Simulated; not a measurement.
# TaGe+ (singlet): correlated methods under varied settings

Aim: run TaGe+ (singlet) at one geometry under a spread of methods and options, and see what each costs and gives.

Computed with an electronic-structure code, Gaussian basis. Level: the settings change from run to run.

22 further runs of the same task are left out: 7 for a known fault of the program, 6 that didn't finish, 9 set aside as unsound or not needed. Runs told in other sessions of the task aren't counted.

### Step 1. The system

The geometry is a PBE0/def2-TZVP stationary point (not a proven minimum) of the parent state, kept for this charge and spin. No spin-orbit coupling is included. Elements past krypton take def2 core potentials. The filled d shell of Ge may be among the frozen orbitals whatever the setting's name suggests.

2 atoms, charge 1, spin multiplicity 1.

Atoms are counted from 1 here; the program's logs count them from 0.

Bond lengths: Ta1–Ge2 2.421 Å.

### Step 2. CCSD(T) on RHF/def2-SVP

Input file in.yaml:

```yaml
crystal:
  periodic: [false, false, false]
  atoms:
    - {symbol: Ta, position_ang: [0.000000, 0.000000, 0.000000]}
    - {symbol: Ge, position_ang: [0.000000, 0.000000, 2.421200]}
basis:
  gaussian: {orbitals: def2-SVP}
total_charge: 1
magnetization: {spin_polarized: false}
hamiltonian: {pseudopotentials: {relativity: scalar}}
correlation: {method: ccsd_t, electrons: outside_noble_gas, diis_vectors: 4}
scf: {omitted_lower_state_checks: [cluster_reference]}
```

On the command line:

```sh
> dft run in.yaml --threads 1 --pin off --events-out ev --progress --plain --max-ram 2393MiB
```

Log, shortened:

```text
Functional definition: HF
  name "HF"
  cite "Fock, Z. Phys. 61, 126 (1930) doi:10.1007/BF01340294"
  parent pbe
[...]
630 factors; integrals over basis functions are off by at most 5.0e-4 eV
[...]
mean field -58455.47600279 eV, -2148.1991205580 hartree, gradient 2.0e-6 eV, S^2 0.000000; 19 other end points of the search recorded, 0 dependent functions left out; unrestricted orbitals would lower it
18 core orbitals not correlated: weight in the atoms' cores, before any rotation towards them, 0.999 or more for the frozen orbitals, at most 0.001 for the correlated occupied ones
reference -58455.47600279 eV, -2148.1991205580 hartree; 4, 4 occupied and 42, 42 virtual orbitals, 630 factors
second order -5.07732886 eV of doubles, -0.00000000 eV of singles
cycle   1  -4.80549359 eV  change    2.7e-1 eV  update   1.8e-1
[...]
cycle  19  -5.37001554 eV  change   -3.3e-8 eV  update   5.5e-6
perturbative correction -0.49756665 eV, -0.0182852369 hartree
Total energy: -58461.34358498 eV, -2148.4147502260 hartree
Relativity: scalar
Checks for a lower state left out: cluster_reference
```

Wall time 7 s (1 thread of Arm Neoverse V1, shared host).

From the report: correlation -5.8676 eV; T1 0.065; largest double amplitude 0.14.

### Step 3. MP2 on UHF/def2-SVP

Input file in.yaml:

```yaml
crystal:
  periodic: [false, false, false]
  atoms:
    - {symbol: Ta, position_ang: [0.000000, 0.000000, 0.000000]}
    - {symbol: Ge, position_ang: [0.000000, 0.000000, 2.421200]}
basis:
  gaussian: {orbitals: def2-SVP}
total_charge: 1
magnetization: {spin_polarized: true, initial_magnetization: 0}
correlation: {method: mp2, electrons: outside_noble_gas}
```

Launched as before.

Log, shortened:

```text
Functional definition: HF
  name "HF"
  cite "Fock, Z. Phys. 61, 126 (1930) doi:10.1007/BF01340294"
  parent pbe
[...]
630 factors; integrals over basis functions are off by at most 5.0e-4 eV
[...]
mean field -57990.86042017 eV, -2131.1248128244 hartree, gradient 6.9e-6 eV, S^2 2.763612; 31 other end points of the search recorded, 0 dependent functions left out
18 core orbitals not correlated: weight in the atoms' cores, before any rotation towards them, 0.999 or more for the frozen orbitals, at most 0.001 for the correlated occupied ones
reference -57990.86042017 eV, -2131.1248128244 hartree; 4, 4 occupied and 42, 42 virtual orbitals, 630 factors
second order -2.66626329 eV of doubles, -0.00000000 eV of singles
Total energy: -57993.52668346 eV, -2131.2227961930 hartree
```

Wall time 29 s (1 thread of Arm Neoverse V1, shared host).

From the report: ⟨S²⟩ of the determinant 2.764 (pure singlet: 0.00). The determinant of MP2 (⟨S²⟩ 2.76) is far from a pure spin state, so its energy mixes those of several spin states; that is harmless only where they are near-degenerate.

### Step 4. BCCD(T) on RHF/def2-SVP

in.yaml: that of step 3 with these lines changed.

```diff
@@ -8,3 +8,4 @@
 total_charge: 1
-magnetization: {spin_polarized: true, initial_magnetization: 0}
-correlation: {method: mp2, electrons: outside_noble_gas}
+magnetization: {spin_polarized: false}
+correlation: {method: bccd_t, electrons: outside_noble_gas, diis_vectors: 2}
+scf: {lower_state_search: full}
```

Launched as before.

Log, shortened:

```text
Functional definition: HF
  name "HF"
  cite "Fock, Z. Phys. 61, 126 (1930) doi:10.1007/BF01340294"
  parent pbe
[...]
630 factors; integrals over basis functions are off by at most 5.0e-4 eV
[...]
mean field -57989.16231882 eV, -2131.0624087506 hartree, gradient 2.0e-6 eV, S^2 0.000000; 23 other end points of the search recorded, 0 dependent functions left out; unrestricted orbitals would lower it
[...]
determinant -57989.16231882 eV, -2131.0624087506 hartree, with singles and doubles -57994.54029786 eV, -2131.2600458349 hartree
determinant -57988.82480915 eV, -2131.0500054991 hartree, with singles and doubles -57993.89150001 eV, -2131.2362029538 hartree
determinant -57987.87717578 eV, -2131.0151806152 hartree, with singles and doubles -57992.97839031 eV, -2131.2026467915 hartree
determinant -57986.52627442 eV, -2130.9655359056 hartree, with singles and doubles -57992.89602359 eV, -2131.1996198703 hartree
determinant -57986.52161308 eV, -2130.9653646048 hartree, with singles and doubles -57990.73921043 eV, -2131.1203584486 hartree
determinant -57986.09957865 eV, -2130.9498551254 hartree, with singles and doubles -57991.84064718 eV, -2131.1608355026 hartree
unrestricted determinant -57990.86042018 eV, -2131.1248128246 hartree, S^2 2.7636
18 core orbitals not correlated: weight in the atoms' cores, before any rotation towards them, 0.999 or more for the frozen orbitals, at most 0.001 for the correlated occupied ones
reference -57989.16231882 eV, -2131.0624087506 hartree; 4, 4 occupied and 42, 42 virtual orbitals, 630 factors
second order -5.06211187 eV of doubles, -0.00000000 eV of singles
cycle   1  -5.24164094 eV  change    6.1e-2 eV  update   4.7e-2
[...]
cycle  20  -5.30574698 eV  change    7.4e-6 eV  update   9.3e-6
perturbative correction -0.54776422 eV, -0.0201299636 hartree
Total energy: -57995.01583002 eV, -2131.2775213195 hartree
```

Wall time 48 s (1 thread of Arm Neoverse V1, shared host).

From the report: correlation -5.8535 eV; largest double amplitude 0.14.

### Step 5. BCCD(T) on RHF/def2-SVP

Input file in.yaml:

```yaml
crystal:
  periodic: [false, false, false]
  atoms:
    - {symbol: Ta, position_ang: [0.000000, 0.000000, 0.000000]}
    - {symbol: Ge, position_ang: [0.000000, 0.000000, 2.421200]}
basis:
  gaussian: {orbitals: def2-SVP, fitting: {mean_field: def2-universal-jkfit}}
total_charge: 1
magnetization: {spin_polarized: false}
correlation: {method: bccd_t, electrons: outside_noble_gas}
```

The command is unchanged.

Log, shortened:

```text
Functional definition: HF
  name "HF"
  cite "Fock, Z. Phys. 61, 126 (1930) doi:10.1007/BF01340294"
  parent pbe
[...]
493 factors; integrals over basis functions are off by at most 1.3e-2 eV
[...]
mean field -57989.16088849 eV, -2131.0623561869 hartree, gradient 8.9e-7 eV, S^2 0.000000; 19 other end points of the search recorded, 0 dependent functions left out; unrestricted orbitals would lower it
[...]
determinant -57989.16088849 eV, -2131.0623561869 hartree, with singles and doubles -57994.53896395 eV, -2131.2599968147 hartree
determinant -57988.82340447 eV, -2131.0499538780 hartree, with singles and doubles -57993.89011327 eV, -2131.2361519922 hartree
determinant -57987.87576365 eV, -2131.0151287203 hartree, with singles and doubles -57992.97696398 eV, -2131.2025943745 hartree
determinant -57986.52477182 eV, -2130.9654806861 hartree, with singles and doubles -57992.89465472 eV, -2131.1995695650 hartree
determinant -57986.52020477 eV, -2130.9653128502 hartree, with singles and doubles -57990.73792571 eV, -2131.1203112360 hartree
determinant -57986.09805408 eV, -2130.9497990985 hartree, with singles and doubles -57991.83918870 eV, -2131.1607819042 hartree
unrestricted determinant -57990.85897100 eV, -2131.1247595681 hartree, S^2 2.7636
18 core orbitals not correlated: weight in the atoms' cores, before any rotation towards them, 0.999 or more for the frozen orbitals, at most 0.001 for the correlated occupied ones
reference -57989.16088849 eV, -2131.0623561869 hartree; 4, 4 occupied and 42, 42 virtual orbitals, 493 factors
second order -5.06208224 eV of doubles, -0.00000000 eV of singles
cycle   1  -5.24179849 eV  change    6.0e-2 eV  update   4.7e-2
[...]
cycle  16  -5.30588305 eV  change   -4.5e-6 eV  update   9.9e-6
perturbative correction -0.54778447 eV, -0.0201307081 hartree
Total energy: -57995.01455601 eV, -2131.2774745007 hartree
```

Wall time 53 s (1 thread of Arm Neoverse V1, shared host).

From the report: correlation -5.8537 eV; largest double amplitude 0.14.

### Step 6. MP2 on RHF/def2-SVP

Input file in.yaml:

```yaml
crystal:
  periodic: [false, false, false]
  atoms:
    - {symbol: Ta, position_ang: [0.000000, 0.000000, 0.000000]}
    - {symbol: Ge, position_ang: [0.000000, 0.000000, 2.421200]}
basis:
  gaussian: {orbitals: def2-SVP}
total_charge: 1
magnetization: {spin_polarized: false}
correlation: {method: mp2, electrons: outside_noble_gas}
output: {forces: true}
```

Launched as before.

Log, shortened:

```text
Functional definition: HF
  name "HF"
  cite "Fock, Z. Phys. 61, 126 (1930) doi:10.1007/BF01340294"
  parent pbe
[...]
630 factors; integrals over basis functions are off by at most 5.0e-4 eV
[...]
mean field -57989.16231882 eV, -2131.0624087506 hartree, gradient 2.0e-6 eV, S^2 0.000000; 17 other end points of the search recorded, 0 dependent functions left out; unrestricted orbitals would lower it
[...]
unrestricted determinant -57990.51347757 eV, -2131.1120629188 hartree, S^2 2.2558
18 core orbitals not correlated: weight in the atoms' cores, before any rotation towards them, 0.999 or more for the frozen orbitals, at most 0.001 for the correlated occupied ones
reference -57989.16231882 eV, -2131.0624087506 hartree; 4, 4 occupied and 42, 42 virtual orbitals, 630 factors
second order -5.06211187 eV of doubles, -0.00000000 eV of singles
[...]
Total energy: -57994.22443069 eV, -2131.2484379306 hartree
Atom 0 at     0.000000     0.000000     0.000000 Å, force    -0.000000     0.000000     0.521875 eV/Å
Atom 1 at     0.000000     0.000000     2.421200 Å, force     0.000000    -0.000000    -0.521875 eV/Å
Dipole moment:     0.000000    -0.000000    -0.199199 e Å
```

It took 9.5 s on 1 thread of Arm Neoverse V1, shared host.

### Step 7. CCSD/def2-SVP

in.yaml: that of step 6 with these lines changed.

```diff
@@ -8,4 +8,4 @@
 total_charge: 1
-magnetization: {spin_polarized: false}
-correlation: {method: mp2, electrons: outside_noble_gas}
-output: {forces: true}
+magnetization: {spin_polarized: true, initial_magnetization: 0}
+hamiltonian: {xc: {name: PBE}}
+correlation: {method: ccsd, electrons: outside_noble_gas}
```

Same command.

Log, shortened:

```text
Functional definition: PBE
  name "PBE"
  cite "Perdew, Burke & Ernzerhof, Phys. Rev. Lett. 77, 3865 (1996) doi:10.1103/PhysRevLett.77.3865"
  parent pbe
[...]
630 factors; integrals over basis functions are off by at most 5.0e-4 eV
[...]
mean field -58042.87548787 eV, -2133.0363313051 hartree, gradient 2.2e-6 eV, S^2 1.380798; 43 other end points of the search recorded, 0 dependent functions left out
18 core orbitals not correlated: weight in the atoms' cores, before any rotation towards them, 0.999 or more for the frozen orbitals, at most 0.001 for the correlated occupied ones
reference -57988.98880755 eV, -2131.0560323289 hartree; 4, 4 occupied and 42, 42 virtual orbitals, 630 factors
second order -5.27518174 eV of doubles, -0.30638247 eV of singles
cycle   1  -4.70321580 eV  change    8.8e-1 eV  update   2.0e-1
[...]
cycle  30  -5.29496323 eV  change   -2.6e-6 eV  update   5.8e-6
WARN: the results are in doubt because among natural orbitals the method converges to other amplitudes
Total energy: -57994.28377078 eV, -2131.2506186387 hartree
In doubt: among natural orbitals the method converges to other amplitudes
```

Wall time 1.8 min (1 thread of Arm Neoverse V1, shared host).

From the report: ⟨S²⟩ of the determinant 1.381 (pure singlet: 0.00); correlation -5.2950 eV; T1 0.061; largest double amplitude 0.08. The determinant of CCSD (⟨S²⟩ 1.38) is far from a pure spin state, so its energy mixes those of several spin states; that is harmless only where they are near-degenerate. The orbitals are Kohn-Sham ones, so correlation energy and T1 don't compare with those on Hartree-Fock orbitals. Mind the lines of doubt at the end of the log.

### Step 8. BCCD/def2-SVP

in.yaml: that of step 7 with these lines changed.

```diff
@@ -10,2 +10,2 @@
 hamiltonian: {xc: {name: PBE}}
-correlation: {method: ccsd, electrons: outside_noble_gas}
+correlation: {method: bccd, electrons: outside_noble_gas}
```

Launched as before.

Log, shortened:

```text
Functional definition: PBE
  name "PBE"
  cite "Perdew, Burke & Ernzerhof, Phys. Rev. Lett. 77, 3865 (1996) doi:10.1103/PhysRevLett.77.3865"
  parent pbe
[...]
630 factors; integrals over basis functions are off by at most 5.0e-4 eV
[...]
mean field -58042.87548787 eV, -2133.0363313051 hartree, gradient 2.2e-6 eV, S^2 1.380798; 43 other end points of the search recorded, 0 dependent functions left out
18 core orbitals not correlated: weight in the atoms' cores, before any rotation towards them, 0.999 or more for the frozen orbitals, at most 0.001 for the correlated occupied ones
reference -57988.98880755 eV, -2131.0560323289 hartree; 4, 4 occupied and 42, 42 virtual orbitals, 630 factors
second order -5.27518174 eV of doubles, -0.30638247 eV of singles
cycle   1  -4.71166561 eV  change    8.7e-1 eV  update   1.9e-1
[...]
cycle  33  -5.29225012 eV  change   -3.9e-6 eV  update   8.8e-6
WARN: the results are in doubt because among natural orbitals the method converges to other amplitudes
Total energy: -57994.28105767 eV, -2131.2505189337 hartree
In doubt: among natural orbitals the method converges to other amplitudes
```

It took 1.8 min on 1 thread of Arm Neoverse V1, shared host.

From the report: ⟨S²⟩ of the determinant 1.381 (pure singlet: 0.00); correlation -5.2923 eV; largest double amplitude 0.08. The determinant of BCCD (⟨S²⟩ 1.38) is far from a pure spin state, so its energy mixes those of several spin states; that is harmless only where they are near-degenerate. The program marks this result as in doubt; its last lines say why.

### Step 9. The runs in one table

 † marks a result that the program doubts.

| level | correlated | functions | energy (eV) | time |
| --- | --- | --- | --- | --- |
| CCSD(T) on RHF/def2-SVP (relativity set) | outside noble gas | 64 | -58461.3436 | 7 s |
| MP2 on UHF/def2-SVP | outside noble gas | 64 | -57993.5267 | 29 s |
| BCCD(T) on RHF/def2-SVP | outside noble gas | 64 | -57995.0158 | 48 s |
| BCCD(T) on RHF/def2-SVP | outside noble gas | 64 | -57995.0146 | 53 s |
| MP2 on RHF/def2-SVP | outside noble gas | 64 | -57994.2244 | 9.5 s |
| CCSD/def2-SVP (on PBE orbitals) † | outside noble gas | 64 | -57994.2838 | 1.8 min |
| BCCD/def2-SVP (on PBE orbitals) † | outside noble gas | 64 | -57994.2811 | 1.8 min |

### Step 10. What came out

| quantity | value |
| --- | --- |
| runs | 7 |
| quickest | CCSD(T) on RHF/def2-SVP (relativity set), 7 s |
| slowest | BCCD/def2-SVP (on PBE orbitals) †, 1.8 min |

**Reading.** Total energies in different bases, with other cores or another treatment of relativity can't be set against each other. «valence» and «outside noble gas» are the program's key words; the logs give how many orbitals each freezes, and for Ga to Kr the 3d shell needn't follow the word's plain sense. BCCD/def2-SVP (on PBE orbitals) † took 16 times as long as CCSD(T) on RHF/def2-SVP (relativity set); the jobs differ in more than the method.
